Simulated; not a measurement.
# W: stress in a strained cell

Aim: deform W (zz strain of -3 %) and compute stress, forces and field gradients with LAPW, PAW and all-electron datasets made for the crystal.

Method: DFT PBE, scalar-relativistic.

## Step 1: The structure to begin with

It takes space group Fm-3m (No. 225, cubic). The conventional cell has a = 4.060 Å, b = 4.060 Å, c = 4.060 Å, α = 90.00°, β = 90.00°, γ = 90.00°. W (site symmetry m-3m) is surrounded by 12 W at 2.87 Å.

Coordinates:

```xyz
1
Lattice="0.0000 2.0300 2.0300 2.0300 0.0000 2.0300 2.0300 2.0300 0.0000" Properties=species:S:1:pos:R:3 pbc="T T T"
W     0.0000    0.0000    0.0000
```

## Step 2: After the deformation

Space group Fm-3m before, I4/mmm after.

## Step 3: All-electron LAPW

Input file input.yaml:

```yaml
crystal:
  lattice:
    - [0.0, 2.03, 1.9691]
    - [2.03, 0.0, 1.9691]
    - [2.03, 2.03, 0.0]
  atoms:
    - { symbol: W, position: [0.0, 0.0, 0.0] }
kpoints:
  mp_grid: { grid: [14, 14, 14] }
  band_path:
    path:
      - [0.0, 0.0, 0.0]
      - [0.0, 0.5, 0.5]
      - [0.25, 0.75, 0.5]
      - [0.0, 0.5, 0.0]
      - [0.0, 0.0, 0.0]
      - [0.5, 0.5, 0.0]
      - [0.3828515251, 0.6171484749, 0.0]
      - [-0.3828515251, 0.3828515251, 0.0]
      - [0.0, 0.0, 0.0]
    npoints: 5
scf:
  occupations: { method: fermi_dirac, width: 0.05 }
hamiltonian:
  xc: pbe
  pseudopotentials: { kind: all_electron, lapw: { basis_error: 0.00025 } }
output:
  forces: true
  stress: true
  eigenvalues: true
```

Run with:

```
> dft run input.yaml --threads 1 --pin off --max-ram 3072MiB --backend cpu --events-out ev --progress --plain --runs-dir out
```

Output, cut to the lines that bear on the results:

```text
LAPW: plane waves up to 8.970 Å⁻¹, error target 2.5e-4 eV per atom; small_component_spin mean_spin; W in spheres of 1.414 Å, 44 of its electrons in bands, Dirac shells []
[...]
Pseudopotentials: kind: all_electron
Pseudopotential: W, LAPW, valence charge 44, Koelling and Harmon's equation, gaussian nucleus
Functional definition: PBE
[...]
Crystal: 1 atoms, lattice volume = 16.229 Å³
Basis set: ecut = 306.5398054522281 eV, 181 PW (Γ), exchange–correlation at level 2
Bands: 27, of which v1, the nominal top of the filled ones, is band 22 counted from 1 (21 counted from 0)
Symmetry: 16 space group operations
Space group: I4/mmm (ITA 139), of the structure as read, at distance tolerance 2.5e-5 Å
k-points: 244 of 2744
[...]
SCF iter   1: F=—  HF=-439201.938889 eV  |F-HF|=—  |Δ(HF+E_count)|=         —  Δρ=3.20e-2  dr2=8.63e-2  ethr=1.95e-4  ⟨swp⟩=3.0  Hψ=40640  notcnv=0
[...]
the basis was enlarged: its passes take 1.4 MiB over the memory plan, 1 of 1 planned eigensolver slots
[...]
SCF iter   9: F=-439201.750610 eV  HF=-439201.750610 eV  |F-HF|=2.74e-9  |Δ(HF+E_count)|=   2.60e-8  Δρ=9.62e-6  dr2=1.19e-8  ethr=2.71e-10  ⟨swp⟩=2.0  Hψ=19329  notcnv=0
[...]
NSCF: frozen V_eff on 41 k-points
SCF converged after 9 iterations
Free energy (F): -439201.750610 eV
[...]
E sigma→0 (E₀):  -439201.745766 eV
Entropy (-TS):   -0.009688 eV (-9.688 meV/atom)
Fermi energy:    27.965164 eV
[...]
--- Forces (eV/Å), atoms counted from 1 ---
  atom   1  W     -0.00000000     0.00000000     0.00000000
[...]
--- Stress (GPa, compression-positive) ---
        7.389848       0.000000       0.000000
        0.000000       7.389848       0.000000
        0.000000       0.000000      -2.954195
  P = ⅓ Tr σ = 3.9418 GPa (39.418 kbar)
--- Band table (eV; the first three rows and the last of 244) ---
  k-point 0: bands = ["-389.5718", "-389.5718", "-389.5688", "-204.6444", "-204.6391", "-204.6263", "-204.6151", "-204.6151", "-45.6336", "-9.2992", "-9.2992", "-9.2737", "0.1806", "0.1806", "0.1822", "0.1942", "0.2285", "0.2285", "0.2418", "18.9023", "27.2408", "27.2408", "27.6400", [...]
[...]
```

Run time: 55 s. Hardware: 1 thread of Arm Neoverse V1, shared host; peak memory 0.56 GiB.

Result: pressure 3.94 GPa; no gap.

## Step 4: Frozen-core PAW

Input file input.yaml:

```yaml
crystal:
  lattice:
    - [0.0, 2.03, 1.9691]
    - [2.03, 0.0, 1.9691]
    - [2.03, 2.03, 0.0]
  atoms:
    - { symbol: W, position: [0.0, 0.0, 0.0] }
kpoints:
  mp_grid: { grid: [14, 14, 14] }
scf:
  occupations: { method: fermi_dirac, width: 0.05 }
hamiltonian:
  xc: pbe
  pseudopotentials: { kind: paw }
output:
  forces: true
  stress: true
  eigenvalues: true
  efg: { contact_densities: true }
```

Run with:

```
> dft run input.yaml --threads 1 --pin off --max-ram 3072MiB --backend cpu --events-out ev --progress --plain --runs-dir out
```

Output, cut to the lines that bear on the results:

```text
W: output.efg is read without spin–orbit coupling, which moves field gradients at and beside such atoms by some per cent and up to a factor of two; PAW files take it under magnetization.noncollinear and magnetization.spin_orbit
[...]
Pseudopotentials: kind: paw
Pseudopotential: W, paw, valence charge 14, recommended cutoff 420 eV (normal)
Functional definition: PBE
[...]
Crystal: 1 atoms, lattice volume = 16.229 Å³
Basis set: ecut = 420 eV, 323 PW (Γ), exchange–correlation on 40×40×40 points (8 copies of the dense FFT grid, shifted against one another)
Bands: 11, of which v1, the nominal top of the filled ones, is band 7 counted from 1 (6 counted from 0)
Symmetry: 16 space group operations
Space group: I4/mmm (ITA 139), of the structure as read, at distance tolerance 2.5e-5 Å
k-points: 244 of 2744
[...]
SCF converged after 6 iterations
Free energy (F): -10384.353386 eV
[...]
E sigma→0 (E₀):  -10384.348544 eV
Entropy (-TS):   -0.009684 eV (-9.684 meV/atom)
Fermi energy:    21.583920 eV
[...]
--- Forces (eV/Å), atoms counted from 1 ---
  atom   1  W      0.00000000     0.00000000    -0.00000000
[...]
--- Stress (GPa, compression-positive) ---
        7.312152       0.000000       0.000000
        0.000000       7.312152       0.000000
        0.000000       0.000000      -3.026301
  P = ⅓ Tr σ = 3.8660 GPa (38.660 kbar)
--- PAW observables at the nuclei: V_zz in 10²¹ V/m², potentials from the cell's mean, atoms counted from 1 ---
  atom   1  W  V_zz =    +2.259043   η = 0.0000   by run symmetry: allowed
            electrostatic potential = -14820.835841 V   contact ρ = 8822118.489735 e/Å³
--- Band table (eV; the first three rows and the last of 244) ---
  k-point 0: bands = ["-52.0083", "-15.6714", "-15.6714", "-15.6454", "12.5226", "20.8598", "20.8598", "21.2588", "23.8581", "24.4504", "34.3803"]
[...]
```

Run time: 4.8 s. Hardware: 1 thread of Arm Neoverse V1, shared host; peak memory 0.36 GiB.

Result: pressure 3.87 GPa; no gap; Vzz W 2.26 (η = 0.00) (10²¹ V/m²).

## Step 5: All-electron PAW on datasets made for the crystal

input.yaml: that of step 4 with these lines changed.

```diff
@@ -13,3 +13,3 @@
   xc: pbe
-  pseudopotentials: { kind: paw }
+  pseudopotentials: { kind: all_electron, datasets: crystal }
 output:
```

Run with:

```
> dft run input.yaml --threads 1 --pin off --max-ram 3072MiB --backend cpu --events-out ev --progress --plain --runs-dir out
```

Output, cut to the lines that bear on the results:

```text
[...]
W: output.efg is read without spin–orbit coupling, which moves field gradients at and beside such atoms by some per cent and up to a factor of two; PAW files take it under magnetization.noncollinear and magnetization.spin_orbit
[...]
Pseudopotentials: kind: all_electron
Pseudopotential: W, paw, valence charge 28, recommended cutoff 300 eV (normal), Koelling and Harmon's equation, gaussian nucleus
Functional definition: PBE
[...]
Crystal: 1 atoms, lattice volume = 16.229 Å³
Basis set: ecut = 300 eV, 173 PW (Γ), exchange–correlation on 32×32×36 points (8 copies of the dense FFT grid, shifted against one another)
Bands: 7, of which v1, the nominal top of the filled ones, is band 3 counted from 1 (2 counted from 0)
Symmetry: 16 space group operations
Space group: I4/mmm (ITA 139), of the structure as read, at distance tolerance 2.5e-5 Å
k-points: 244 of 2744
[...]
Fermi energy:    27.965162 eV
[...]
  The terms above E_closure are by the made datasets' own strengths, without shells solved beside the bands.
--- Forces (eV/Å), atoms counted from 1 ---
  atom   1  W      0.00000000     0.00000000     0.00000000
[...]
--- Stress (GPa, compression-positive) ---
        7.393263       0.000000       0.000000
        0.000000       7.393263       0.000000
        0.000000       0.000000      -2.950252
  P = ⅓ Tr σ = 3.9454 GPa (39.454 kbar)
  It holds what live shells' own plane waves past their cutoff add
--- PAW observables at the nuclei: V_zz in 10²¹ V/m², potentials from the cell's mean, atoms counted from 1 ---
  atom   1  W  V_zz =    +2.147705   η = 0.0000   by run symmetry: allowed
            electrostatic potential = -14820.766441 V   contact ρ = 8817781.557048 e/Å³
--- Band table (eV; the first three rows and the last of 244) ---
  k-point 0: bands = ["18.9023", "27.2408", "27.2408", "27.6400", "30.2392"]
[...]
```

It took 12 s on 1 thread of Arm Neoverse V1, shared host; peak memory 0.45 GiB.

This run gives: pressure 3.95 GPa; no gap; Vzz W 2.15 (η = 0.00) (10²¹ V/m²).

## Step 6: Stress and forces compared

Stress (GPa, compression positive):

```
          method    xx    yy     zz    yz    xz    xy
            LAPW  7.39  7.39  -2.95  0.00  0.00  0.00
             PAW  7.31  7.31  -3.03  0.00  0.00  0.00
crystal datasets  7.39  7.39  -2.95  0.00  0.00  0.00
```

```
          method  pressure (GPa)  Vzz W (10²¹ V/m²)  SCF cycles, all passes
            LAPW            3.94                  –                       9
             PAW            3.87               2.26                       6
crystal datasets            3.95               2.15                       7
```

## Step 7: Outcome

| quantity | value |
| --- | --- |
| pressure | LAPW 3.94, PAW 3.87, crystal datasets 3.95 GPa |
| largest shear or deviatoric stress (LAPW) | 6.90 GPa |

What this shows: The largest part of the stress beyond the pressure is 6.90 GPa in size, in the zz component. No run of the undeformed cell stands beside it, so the pressure holds what the given cell had before the change. PAW: stress within 0.08 GPa of LAPW. Crystal datasets: stress within 0.01 GPa of LAPW. Spin-orbit coupling is left out, though the cell holds W; in elements this heavy it can shift bands and gaps by tenths of an eV.
